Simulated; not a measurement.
**HfO2: Se on a O site**

What does Se on a O site do to the electrons of HfO2? The defect is relaxed in a supercell and its densities are compared with the perfect crystal's.

Program: an electronic-structure code. Level of theory: DFT PBE, scalar-relativistic, plane waves, PAW. These are calculated values, not measurements.

## 1. The system as given

It takes space group P2_1/c (No. 14, monoclinic). The conventional cell has a = 5.118 Å, b = 5.186 Å, c = 5.284 Å, α = 90.00°, β = 99.35°, γ = 90.00°. Hf (site symmetry 1) has 7 O at 2.03 to 2.25 Å as nearest neighbours. Around O (site symmetry 1) lie 4 Hf at 2.14 to 2.25 Å. O (site symmetry 1) has 3 Hf at 2.03 to 2.12 Å as nearest neighbours.

As a file:

```
Hf O
1.0
     4.25934   -5.18570    5.21387
    -4.25934   -5.18570   -5.21387
     5.97666    5.18570   -5.21387
Hf O
16 32
Direct
  0.11790 0.87615 0.03375
  0.11790 0.37615 0.53375
  0.61790 0.37615 0.03375
  0.61790 0.87615 0.53375
  0.59240 0.58415 0.71625
  0.59240 0.08415 0.21625
  0.09240 0.08415 0.71625
  0.09240 0.58415 0.21625
  0.38210 0.12385 0.46625
  0.38210 0.62385 0.96625
  0.88210 0.62385 0.46625
  0.88210 0.12385 0.96625
  0.90760 0.41585 0.78375
  0.90760 0.91585 0.28375
  0.40760 0.91585 0.78375
  0.40760 0.41585 0.28375
  0.34530 0.88090 0.98430
  0.34530 0.38090 0.48430
  0.84530 0.38090 0.98430
  0.84530 0.88090 0.48430
  0.14660 0.86100 0.26570
  0.14660 0.36100 0.76570
  0.64660 0.36100 0.26570
  0.64660 0.86100 0.76570
  0.15470 0.11910 0.51570
  0.15470 0.61910 0.01570
  0.65470 0.61910 0.51570
  0.65470 0.11910 0.01570
  0.35340 0.13900 0.23430
  0.35340 0.63900 0.73430
  0.85340 0.63900 0.23430
  0.85340 0.13900 0.73430
  0.87130 0.66085 0.86375
  0.87130 0.16085 0.36375
  0.37130 0.16085 0.86375
  0.37130 0.66085 0.36375
  0.54710 0.50755 0.88625
  0.54710 0.00755 0.38625
  0.04710 0.00755 0.88625
  0.04710 0.50755 0.38625
  0.62870 0.33915 0.63625
  0.62870 0.83915 0.13625
  0.12870 0.83915 0.63625
  0.12870 0.33915 0.13625
  0.95290 0.49245 0.61375
  0.95290 0.99245 0.11375
  0.45290 0.99245 0.61375
  0.45290 0.49245 0.11375
```

The runs take a perfect supercell of 48 atoms; the defect goes to fractional position (0.345, 0.881, 0.984).

## 2. The perfect supercell

The input, input.yaml:

```yaml
crystal:
  lattice:
    - [4.259337, -5.1857, 5.213867]
    - [-4.259337, -5.1857, -5.213867]
    - [5.976663, 5.1857, -5.213867]
  atoms:
    - { symbol: Hf, position: [0.1179, 0.87615, 0.03375] }
    - { symbol: Hf, position: [0.1179, 0.37615, 0.53375] }
    - { symbol: Hf, position: [0.6179, 0.37615, 0.03375] }
    - { symbol: Hf, position: [0.6179, 0.87615, 0.53375] }
    - { symbol: Hf, position: [0.5924, 0.58415, 0.71625] }
    - { symbol: Hf, position: [0.5924, 0.08415, 0.21625] }
    - { symbol: Hf, position: [0.0924, 0.08415, 0.71625] }
    - { symbol: Hf, position: [0.0924, 0.58415, 0.21625] }
    - { symbol: Hf, position: [0.3821, 0.12385, 0.46625] }
    - { symbol: Hf, position: [0.3821, 0.62385, 0.96625] }
    - { symbol: Hf, position: [0.8821, 0.62385, 0.46625] }
    - { symbol: Hf, position: [0.8821, 0.12385, 0.96625] }
    - { symbol: Hf, position: [0.9076, 0.41585, 0.78375] }
    - { symbol: Hf, position: [0.9076, 0.91585, 0.28375] }
    - { symbol: Hf, position: [0.4076, 0.91585, 0.78375] }
    - { symbol: Hf, position: [0.4076, 0.41585, 0.28375] }
    - { symbol: O, position: [0.3453, 0.8809, 0.9843] }
    - { symbol: O, position: [0.3453, 0.3809, 0.4843] }
    - { symbol: O, position: [0.8453, 0.3809, 0.9843] }
    - { symbol: O, position: [0.8453, 0.8809, 0.4843] }
    - { symbol: O, position: [0.1466, 0.861, 0.2657] }
    - { symbol: O, position: [0.1466, 0.361, 0.7657] }
    - { symbol: O, position: [0.6466, 0.361, 0.2657] }
    - { symbol: O, position: [0.6466, 0.861, 0.7657] }
    - { symbol: O, position: [0.1547, 0.1191, 0.5157] }
    - { symbol: O, position: [0.1547, 0.6191, 0.0157] }
    - { symbol: O, position: [0.6547, 0.6191, 0.5157] }
    - { symbol: O, position: [0.6547, 0.1191, 0.0157] }
    - { symbol: O, position: [0.3534, 0.139, 0.2343] }
    - { symbol: O, position: [0.3534, 0.639, 0.7343] }
    - { symbol: O, position: [0.8534, 0.639, 0.2343] }
    - { symbol: O, position: [0.8534, 0.139, 0.7343] }
    - { symbol: O, position: [0.8713, 0.66085, 0.86375] }
    - { symbol: O, position: [0.8713, 0.16085, 0.36375] }
    - { symbol: O, position: [0.3713, 0.16085, 0.86375] }
    - { symbol: O, position: [0.3713, 0.66085, 0.36375] }
    - { symbol: O, position: [0.5471, 0.50755, 0.88625] }
    - { symbol: O, position: [0.5471, 0.00755, 0.38625] }
    - { symbol: O, position: [0.0471, 0.00755, 0.88625] }
    - { symbol: O, position: [0.0471, 0.50755, 0.38625] }
    - { symbol: O, position: [0.6287, 0.33915, 0.63625] }
    - { symbol: O, position: [0.6287, 0.83915, 0.13625] }
    - { symbol: O, position: [0.1287, 0.83915, 0.63625] }
    - { symbol: O, position: [0.1287, 0.33915, 0.13625] }
    - { symbol: O, position: [0.9529, 0.49245, 0.61375] }
    - { symbol: O, position: [0.9529, 0.99245, 0.11375] }
    - { symbol: O, position: [0.4529, 0.99245, 0.61375] }
    - { symbol: O, position: [0.4529, 0.49245, 0.11375] }
basis:
  ecutwfc: 420
  fft_grid_basis: typed
kpoints:
  mp_grid: { grid: [2, 2, 2] }
hamiltonian:
  xc: pbe
  pseudopotentials: { kind: paw }
scf:
  occupations: { method: gaussian, width: 0.05 }
output:
  forces: true
  stress: false
  eigenvalues: true
  bader: false
  write_density: true
  volumetric_format: npy
```

Started as:

```sh
$ dft run input.yaml --threads 4 --pin off --max-ram 10240MiB --backend cpu --events-out ev --progress --plain --runs-dir out
```

Log, shortened:

```text
Warning: RAYON_NUM_THREADS=4 ignored (pool sized by the plan → 4); use --threads N
[...]
Pseudopotentials: kind: paw
Pseudopotential: Hf, paw, valence charge 26, recommended cutoff 420 eV (normal), Hf.paw
Pseudopotential: O, paw, valence charge 6, recommended cutoff 420 eV (normal), O.paw
Functional definition: PBE
[...]
Crystal: 48 atoms, lattice volume = 553.513 Å³
Basis set: ecut = 420 eV, 10821 PW (Γ), exchange–correlation on 120×120×128 points (8 copies of the dense FFT grid, shifted against one another)
Bands: 365, of which v1, the nominal top of the filled ones, is band 304 counted from 1 (303 counted from 0)
Symmetry: 16 space group operations
Space group: P21/c (ITA 14), of the structure as read, at distance tolerance 8.2e-5 Å
[...]
SCF iter   9: F=-269786.525587 eV  HF=-269786.525587 eV  |F-HF|=6.00e-9  |Δ(HF+E_count)|=   1.89e-8  Δρ=9.21e-7  dr2=6.67e-9  ethr=1.64e-11  ⟨swp⟩=5.0  Hψ=7388  notcnv=0
[...]
SCF converged after 9 iterations
Free energy (F): -269786.525587 eV
[...]
E sigma→0 (E₀):  -269786.525587 eV
Fermi energy:    16.198265 eV
[...]
--- Forces (eV/Å), atoms counted from 1 ---
  atom   1  Hf     0.20656449    -0.00516085     0.09170652
  atom   2  Hf     0.20656449    -0.00516085     0.09170652
  atom   3  Hf     0.20656449    -0.00516085     0.09170652
  atom   4  Hf     0.20656449    -0.00516085     0.09170652
  atom   5  Hf    -0.20656449    -0.00516085    -0.09170652
  atom   6  Hf    -0.20656449    -0.00516085    -0.09170652
  atom   7  Hf    -0.20656449    -0.00516085    -0.09170652
  atom   8  Hf    -0.20656449    -0.00516085    -0.09170652
[...]
--- Band table (eV; the first three rows and the last of 6) ---
[...]
```

Run time: 12 s. Hardware: 4 threads of AMD EPYC 9R45 (Zen 5), shared host; peak memory 4 GiB.

## 3. Relaxing the defect cell


The input, input.yaml:

```yaml
crystal:
  lattice:
    - [4.259337, -5.1857, 5.213867]
    - [-4.259337, -5.1857, -5.213867]
    - [5.976663, 5.1857, -5.213867]
  atoms:
    - { symbol: Hf, position: [0.1200346685, 0.8699198014, 0.0322531126], spin: 0.5 }
    - { symbol: Hf, position: [0.1179, 0.37615, 0.53375] }
    - { symbol: Hf, position: [0.6179, 0.37615, 0.03375] }
    - { symbol: Hf, position: [0.6179, 0.87615, 0.53375] }
    - { symbol: Hf, position: [0.5924, 0.58415, 0.71625] }
    - { symbol: Hf, position: [0.582441849, 0.077951927, 0.2150583077], spin: 0.5 }
    - { symbol: Hf, position: [0.0924, 0.08415, 0.71625] }
    - { symbol: Hf, position: [0.0924, 0.58415, 0.21625] }
    - { symbol: Hf, position: [0.3821, 0.12385, 0.46625] }
    - { symbol: Hf, position: [0.3745856504, 0.6184284565, 0.9679719679], spin: 0.5 }
    - { symbol: Hf, position: [0.8821, 0.62385, 0.46625] }
    - { symbol: Hf, position: [0.8821, 0.12385, 0.96625] }
    - { symbol: Hf, position: [0.9076, 0.41585, 0.78375] }
    - { symbol: Hf, position: [0.9076, 0.91585, 0.28375] }
    - { symbol: Hf, position: [0.4044786488, 0.9120773412, 0.7847678155], spin: 0.5 }
    - { symbol: Hf, position: [0.4076, 0.41585, 0.28375] }
    - { symbol: Se, position: [0.3423186364, 0.8802365687, 0.9845247499], spin: 0.5 }
    - { symbol: O, position: [0.3453, 0.3809, 0.4843] }
    - { symbol: O, position: [0.8453, 0.3809, 0.9843] }
    - { symbol: O, position: [0.8453, 0.8809, 0.4843] }
    - { symbol: O, position: [0.1466, 0.861, 0.2657] }
    - { symbol: O, position: [0.1466, 0.361, 0.7657] }
    - { symbol: O, position: [0.6466, 0.361, 0.2657] }
    - { symbol: O, position: [0.6466, 0.861, 0.7657] }
    - { symbol: O, position: [0.1547, 0.1191, 0.5157] }
    - { symbol: O, position: [0.1615736581, 0.6221554168, 0.0194279874] }
    - { symbol: O, position: [0.6547, 0.6191, 0.5157] }
    - { symbol: O, position: [0.6595110301, 0.1209665341, 0.0142186149] }
    - { symbol: O, position: [0.3440911838, 0.1357603674, 0.22982147] }
    - { symbol: O, position: [0.3521354248, 0.6398795702, 0.7308463308] }
    - { symbol: O, position: [0.8534, 0.639, 0.2343] }
    - { symbol: O, position: [0.8534, 0.139, 0.7343] }
    - { symbol: O, position: [0.8713, 0.66085, 0.86375] }
    - { symbol: O, position: [0.8713, 0.16085, 0.36375] }
    - { symbol: O, position: [0.368096516, 0.1572604813, 0.8611969885] }
    - { symbol: O, position: [0.3713, 0.66085, 0.36375] }
    - { symbol: O, position: [0.5471, 0.50755, 0.88625] }
    - { symbol: O, position: [0.5471, 0.00755, 0.38625] }
    - { symbol: O, position: [0.046247728, 0.0016812514, 0.8811613481] }
    - { symbol: O, position: [0.0471, 0.50755, 0.38625] }
    - { symbol: O, position: [0.6287, 0.33915, 0.63625] }
    - { symbol: O, position: [0.6288682615, 0.8417139355, 0.1410314803] }
    - { symbol: O, position: [0.1295734376, 0.8463557898, 0.6401747516] }
    - { symbol: O, position: [0.1287, 0.33915, 0.13625] }
    - { symbol: O, position: [0.9529, 0.49245, 0.61375] }
    - { symbol: O, position: [0.9529, 0.99245, 0.11375] }
    - { symbol: O, position: [0.4529, 0.99245, 0.61375] }
    - { symbol: O, position: [0.4529, 0.49245, 0.11375] }
magnetization:
  spin_polarized: true
basis:
  ecutwfc: 420
  fft_grid_basis: typed
kpoints:
  mp_grid: { grid: [2, 2, 2] }
hamiltonian:
  xc: pbe
  pseudopotentials: { kind: paw }
scf:
  occupations: { method: gaussian, width: 0.05 }
output:
  forces: true
  stress: false
  eigenvalues: false
  bader: false
  write_density: false
  volumetric_format: npy
  populations: true
relax:
  adjacent_minimum: "off"
  max_steps: 25
  f_tol: 0.05
```

Started as:

```sh
$ dft run input.yaml --threads 4 --pin off --max-ram 10240MiB --backend cpu --events-out ev --progress --plain --runs-dir out
```

Log:

```text
settings of this run that can trade accuracy for cost: output.eigenvalues: false. Do not mix this run's numbers with those of runs without the same settings; the input reference describes each key
Warning: RAYON_NUM_THREADS=4 ignored (pool sized by the plan → 4); use --threads N
Engine: dft, x86_64-unknown-linux-gnu
Pseudopotentials: kind: paw
Pseudopotential: Hf, paw, valence charge 26, recommended cutoff 420 eV (normal), Hf.paw
Pseudopotential: Se, paw, valence charge 16, recommended cutoff 420 eV (normal), Se.paw
Pseudopotential: O, paw, valence charge 6, recommended cutoff 420 eV (normal), O.paw
Functional definition: PBE
  parameter kappa = 0.804
  parameter beta = 0.06672455060314922
  exchange = pbe_x(kappa = kappa, mu = beta*pi^2/3)
  correlation = pbe_c(beta = beta)
Crystal: 48 atoms, lattice volume = 553.513 Å³
Basis set: ecut = 420 eV, 10821 PW (Γ), exchange–correlation on 120×120×128 points (8 copies of the dense FFT grid, shifted against one another)
Bands: 373, of which v1, the nominal top of the filled ones, is band 309 counted from 1 (308 counted from 0)
Symmetry: 1 space group operations
Space group: P1 (ITA 1), of the structure as read, at distance tolerance 8.2e-5 Å
Magnetic group: BNS 1.1 (UNI 1), of the structure as read, at distance tolerance 8.2e-5 Å
k-points: 8
Non-local potential: Hf, projectors of the file, l = 0: 3, l = 1: 2, l = 2: 2, l = 3: 3
Non-local potential: Se, projectors of the file, l = 0: 2, l = 1: 2, l = 2: 3, l = 3: 1
Non-local potential: O, projectors of the file, l = 0: 2, l = 1: 2, l = 2: 1
PAW form: soft (Blöchl's): semilocal exchange-correlation on the pseudo side does not see the compensation charge
PAW one-centre angular grid: Hf, 590 points (default); XC on 64 Gauss nodes
PAW one-centre angular grid: Se, 590 points (default); XC on 64 Gauss nodes
PAW one-centre angular grid: O, 110 points (default); XC on 64 Gauss nodes
Initial density: superposition of atomic densities (chi_scale 0.1, normalization cell, long waves kept (reshape's long-wave potential 0.08 eV rms))
Starting moments: Σ|m| = 2.5 μB on 5 of 48 sites
Initial wavefunctions: pseudopotential atomic-orbital guess
Functional: x = pbe(κ = 0.804, μ = 0.2195149727645171), c = pbe(β = 0.06672455060314922)
SCF iter   1: F=—  HF=-274681.871413 eV  |F-HF|=—  |Δ(HF+E_count)|=         —  Δρ=4.40e-2 (↑4.26e-2 ↓4.40e-2)  dr2=3.67e1  dr2_m=1.39e-1  M=0.000 μB ∫|m|=0.700 μB  β_m=0.30  ethr=3.10e-3  ⟨swp⟩=5.1  Hψ=19013  notcnv=0  defer=293
Mixer restart at iter 1: flushing history
preconditioner: auto → Resta (q_TF=auto, 2.779 Å⁻¹)  ε∞=5.0  [insulator: Δε(μ)=2.195 eV  Ē_g=19.034 eV  σ=0.050 eV  W_gap=1.00  n_scr=206 (ndim 8)  ℏωp=37.9 eV  f_vac=0.008  D(μ)=0.00/eV (n_scr^D=0)  ε∞_Penn≈5.0]
spin=Collinear: Resta preconditioning applied to the charge; magnetization (m = ρ↑ − ρ↓) channel mixes plain (no charge-response kernel on spin).
SCF iter   2: F=—  HF=-274678.120938 eV  |F-HF|=—  |Δ(HF+E_count)|=    3.75e0  Δρ=2.92e-2 (↑2.77e-2 ↓2.92e-2)  dr2=1.65e1  dr2_m=7.44e-2  M=0.000 μB ∫|m|=0.526 μB  β_m=0.53  ethr=3.10e-3  ⟨swp⟩=4.0  Hψ=11393  notcnv=0  defer=931
SCF iter   3: F=—  HF=-274676.886876 eV  |F-HF|=—  |Δ(HF+E_count)|=    1.23e0  Δρ=1.12e-2 (↑1.07e-2 ↓1.12e-2)  dr2=2.85e0  dr2_m=6.75e-3  M=0.000 μB ∫|m|=0.219 μB  β_m=0.54  ethr=2.67e-3  ⟨swp⟩=3.0  Hψ=8360  notcnv=0  defer=931
SCF iter   4: F=—  HF=-274676.748949 eV  |F-HF|=—  |Δ(HF+E_count)|=   1.38e-1  Δρ=3.92e-3 (↑3.92e-3 ↓3.88e-3)  dr2=3.11e-1  dr2_m=9.64e-4  M=0.000 μB ∫|m|=0.057 μB  β_m=0.77  ethr=4.61e-4  ⟨swp⟩=3.4  Hψ=11876  notcnv=0  defer=915
SCF iter   5: F=—  HF=-274676.918772 eV  |F-HF|=—  |Δ(HF+E_count)|=   1.70e-1  Δρ=1.72e-3 (↑1.72e-3 ↓1.63e-3)  dr2=7.02e-2  dr2_m=3.60e-5  M=0.000 μB ∫|m|=0.015 μB  β_m=0.69  ethr=5.03e-5  ⟨swp⟩=2.2  Hψ=11029  notcnv=0  defer=912
SCF iter   6: F=—  HF=-274676.898549 eV  |F-HF|=—  |Δ(HF+E_count)|=         —  Δρ=4.73e-4 (↑4.73e-4 ↓4.68e-4)  dr2=4.67e-3  dr2_m=5.54e-6  M=0.000 μB ∫|m|=0.003 μB  β_m=0.69  ethr=1.14e-5  ⟨swp⟩=2.0  Hψ=11010  notcnv=0  defer=912
[... 111 lines left out ...]
    - { symbol: O, position: [0.8418559719494821, 0.37840999112990353, 0.9813981804910411] }
    - { symbol: O, position: [0.8478553341369116, 0.880506427286258, 0.4873793722010251] }
    - { symbol: O, position: [0.1420704943417022, 0.8650487057328866, 0.27713823432304135] }
    - { symbol: O, position: [0.15066098158405605, 0.36124122685838356, 0.7693683844294434] }
    - { symbol: O, position: [0.6500261758118964, 0.35825008947348447, 0.26835175638393144] }
    - { symbol: O, position: [0.6543783011359735, 0.8628590126206677, 0.761554403651658] }
    - { symbol: O, position: [0.15907818478176378, 0.12621646382988805, 0.5206435757881329] }
    - { symbol: O, position: [0.15021483195734775, 0.6060915113398636, 0.026102747338528104] }
    - { symbol: O, position: [0.6574690332106472, 0.6185732668318672, 0.5147606231440977] }
    - { symbol: O, position: [0.6537540130328505, 0.11553194712080395, 0.011646022383583754] }
    - { symbol: O, position: [0.35168274075527, 0.14373604056630782, 0.23887265169756686] }
    - { symbol: O, position: [0.3607745723362246, 0.6339064227006159, 0.7229717759258426] }
    - { symbol: O, position: [0.8495916849015679, 0.6352738705830285, 0.23172205947420488] }
    - { symbol: O, position: [0.8542991524022654, 0.14368759137791287, 0.7301299633074078] }
    - { symbol: O, position: [0.8592526920990866, 0.6577683088712045, 0.8717332709497287] }
    - { symbol: O, position: [0.8663072856708469, 0.16080207105858058, 0.38214306956973] }
    - { symbol: O, position: [0.37060513809901596, 0.16113507506479977, 0.8535515401449844] }
    - { symbol: O, position: [0.36696158864852363, 0.6639625194305696, 0.3773527892648827] }
    - { symbol: O, position: [0.54772459965833, 0.49482151214418735, 0.8816691024395114] }
    - { symbol: O, position: [0.5366796475163385, -0.00561758026529402, 0.3772682687753334] }
    - { symbol: O, position: [0.03804224913771674, 0.006044126500569291, 0.8869152018460926] }
    - { symbol: O, position: [0.03471811832983676, 0.4860201239429305, 0.37653557627233786] }
    - { symbol: O, position: [0.6372618244370072, 0.34348971861125294, 0.6275573779833549] }
    - { symbol: O, position: [0.6332366794281515, 0.8354079791764935, 0.13907095946746542] }
    - { symbol: O, position: [0.13759793045079938, 0.8392625808634624, 0.6108889574712015] }
    - { symbol: O, position: [0.134182672642862, 0.3398270271154685, 0.13812050429629458] }
    - { symbol: O, position: [0.9635376888726238, 0.5070584988869229, 0.6225597629753832] }
    - { symbol: O, position: [0.9426137044335634, 1.0141668638675345, 0.12793075861076758] }
    - { symbol: O, position: [0.47679720885698496, 1.0192819289000854, 0.6174136757878141] }
    - { symbol: O, position: [0.4571168358541165, 0.4909731324282858, 0.11923042019359731] }
--- Löwdin populations: 48 sites ---
  site symbol       q [e]    m [muB]
     0     Hf     24.7931    -0.0000
     1     Hf     24.5855    -0.0000
     2     Hf     24.5942    -0.0000
     3     Hf     24.5889    -0.0000
     4     Hf     24.5965     0.0000
     5     Hf     24.6772     0.0000
     6     Hf     24.5760    -0.0000
     7     Hf     24.5943     0.0000
     8     Hf     24.5988    -0.0000
     9     Hf     24.7072     0.0000
    10     Hf     24.5904    -0.0000
    11     Hf     24.6145     0.0000
    12     Hf     24.5725     0.0000
    13     Hf     24.6097     0.0000
    14     Hf     24.7441    -0.0000
    15     Hf     24.5920     0.0000
    16     Se     16.1216    -0.0000
    17      O      6.6597     0.0000
    18      O      6.6645     0.0000
    19      O      6.6582     0.0000
    20      O      6.6666    -0.0000
    21      O      6.6731    -0.0000
    22      O      6.6776     0.0000
    23      O      6.6695    -0.0000
    24      O      6.6793     0.0000
    25      O      6.6986    -0.0000
    26      O      6.6836     0.0000
    27      O      6.6782     0.0000
    28      O      6.6763    -0.0000
    29      O      6.6862    -0.0000
    30      O      6.6878    -0.0000
    31      O      6.6820     0.0000
    32      O      6.6170    -0.0000
    33      O      6.6350     0.0000
    34      O      6.6348     0.0000
    35      O      6.6560    -0.0000
    36      O      6.6361    -0.0000
    37      O      6.6278     0.0000
    38      O      6.6539    -0.0000
    39      O      6.6458    -0.0000
    40      O      6.6459     0.0000
    41      O      6.6550    -0.0000
    42      O      6.6581     0.0000
    43      O      6.6334    -0.0000
    44      O      6.6402    -0.0000
    45      O      6.6229     0.0000
    46      O      6.6017     0.0000
    47      O      6.6281    -0.0000
  spilling = 0.002444 (of n_electrons = 618.000000)
settings of this run that can trade accuracy for cost: output.eigenvalues: false. Do not mix this run's numbers with those of runs without the same settings; the input reference describes each key
```

It took 3.4 min on 4 threads of AMD EPYC 9R45 (Zen 5), shared host; peak memory 5.2 GiB.

| step | energy from step 1 (eV) | largest force component (eV/Å) |
| --- | --- | --- |
| 1 | 0.000 | 9.871 |
| 2 | -4.463 | 2.681 |
| 3 | -6.011 | 1.421 |
| 4 | -6.248 | 0.314 |
| 5 | -6.272 | 0.072 |
| 6 | -6.274 | 0.036 |

[end of part 1 of 4]
